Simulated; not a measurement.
**ZrCl2O (singlet): relaxing a cheap start**

Aim: relax a generated start of ZrCl2O (singlet) and see which bonds hold.

The runs use an electronic-structure code, Gaussian basis; RKS PBE0/def2-TZVP.

### 1 The starting structure

4 atoms, charge 0, spin multiplicity 1.

Atoms are counted from 1 here; the program's logs count them from 0.

Bond lengths: Zr1–O2 1.732 Å, Zr1–Cl3 2.273 Å, Zr1–Cl4 2.273 Å. Angles: O2–Zr1–Cl3 104.4°, O2–Zr1–Cl4 104.4°, Cl3–Zr1–Cl4 101.1°.

The start was built by rule and, where that kept it together, relaxed with GFN2-xTB. Sticks and bond lists go by distance. No spin-orbit coupling is included. Elements past krypton take def2 core potentials. 

### 2 The run

File in.yaml:

```yaml
crystal:
  periodic: [false, false, false]
  atoms:
    - {symbol: Zr, position_ang: [0.294514, 0.000619, -0.444752]}
    - {symbol: O, position_ang: [1.850665, 0.012787, 0.316528]}
    - {symbol: Cl, position_ang: [-0.807765, 1.751793, 0.495751]}
    - {symbol: Cl, position_ang: [-0.785225, -1.759155, 0.505794]}
basis:
  gaussian: {orbitals: def2-TZVP}
hamiltonian: {xc: pbe0}
relax: {f_tol: 0.004, max_steps: 80}
```

Launch:

```console
$ dft run in.yaml --threads 1 --pin off --events-out ev --progress --plain --max-ram 2176MiB
```

The log of the run (excerpt; [...] marks lines left out):

```text
Functional definition: PBE0
  name "PBE0"
  cite "Adamo & Barone, J. Chem. Phys. 110, 6158 (1999) doi:10.1063/1.478522"
  cite "Perdew, Burke & Ernzerhof, Phys. Rev. Lett. 77, 3865 (1996) doi:10.1103/PhysRevLett.77.3865"
  parent pbe
[...]
1086 factors; their error is unknown
[...]
mean field -28368.79576450 eV, -1042.5340152848 hartree, gradient 1.6e-5 eV, S^2 0.000000; 0 other end points of the search recorded, 0 dependent functions left out
[...]
reference -28368.79581159 eV, -1042.5340170154 hartree; 27, 27 occupied and 118, 118 virtual orbitals, 1086 factors
relax step   1: F+E_penalty+E_count = -28368.79576450 eV  Δ(F+E_penalty+E_count) = +0.000e0 eV  max|allowed force component| = 1.430e0 eV/Å  Δτ_max = 0.0000 Å  (32 SCF iters, accepted)
[...]
relax step   6: F+E_penalty+E_count = -28369.10664617 eV  Δ(F+E_penalty+E_count) = -3.802e-5 eV  max|allowed force component| = 9.353e-3 eV/Å  Δτ_max = 0.0039 Å  (33 SCF iters, accepted)
[...]
relax step   7: F+E_penalty+E_count = -28369.10665151 eV  Δ(F+E_penalty+E_count) = -5.342e-6 eV  max|allowed force component| = 6.036e-4 eV/Å  Δτ_max = 0.0020 Å  (33 SCF iters, accepted)
1086 factors; their error is unknown
mean field -28369.10665151 eV, -1042.5454401720 hartree, gradient 8.6e-6 eV, S^2 0.000000; 1 other end points of the search recorded, 0 dependent functions left out
[...]
reference -28369.10669750 eV, -1042.5454418620 hartree; 27, 27 occupied and 118, 118 virtual orbitals, 1086 factors
Total energy: -28369.10669750 eV, -1042.5454418620 hartree
Atom 0 at     0.222224     0.001117    -0.108435 Å, force    -0.000130    -0.000002    -0.000344 eV/Å
Atom 1 at     1.919960     0.012863     0.187431 Å, force     0.000604     0.000004     0.000106 eV/Å
Atom 2 at    -0.808377     2.080045     0.391201 Å, force    -0.000239     0.000372     0.000118 eV/Å
Atom 3 at    -0.781619    -2.087981     0.403123 Å, force    -0.000235    -0.000374     0.000120 eV/Å
Dipole moment:    -0.237381    -0.003437    -0.668669 e Å
```

It took 54 s on 1 thread of Arm Neoverse V1, shared host; peak memory 0.31 GiB.

Energy and force along the way:

```tsv
step	energy from step 1 (eV)	largest force component (eV/Å)
1	0.0000	1.4300
2	-0.2489	1.0980
3	-0.2928	0.6214
4	-0.3062	0.2057
5	-0.3108	0.0208
6	-0.3109	0.0094
7	-0.3109	0.0006
```

Bond lengths before and after, largest changes first:

```tsv
bond	before (Å)	after (Å)	change (Å)
Zr1–Cl4	2.273	2.374	+0.101
Zr1–Cl3	2.273	2.374	+0.101
Zr1–O2	1.732	1.723	-0.009
```

Mulliken charges at the end point, from the report:

```tsv
atom	value (e)
Zr1	1.38
O2	-0.55
Cl3	-0.42
Cl4	-0.42
```

At the end: Bond lengths: Zr1–O2 1.723 Å, Zr1–Cl3 2.374 Å, Zr1–Cl4 2.374 Å. Angles: O2–Zr1–Cl3 112.7°, O2–Zr1–Cl4 112.7°, Cl3–Zr1–Cl4 122.8°.

### 3 Results

| quantity | value |
| --- | --- |
| steps | 7 |
| energy gained | 0.311 eV |
| shift from the start (rms) | 0.307 Å |
| total energy | -28369.1067 eV |
| dipole moment | 3.41 D |

The bonds of the start are those of the end. Zr1–Cl4 went from 2.273 to 2.374 Å. No vibrations were run, so this is a stationary point, not a proven minimum, and this spin need not be the ground state's.
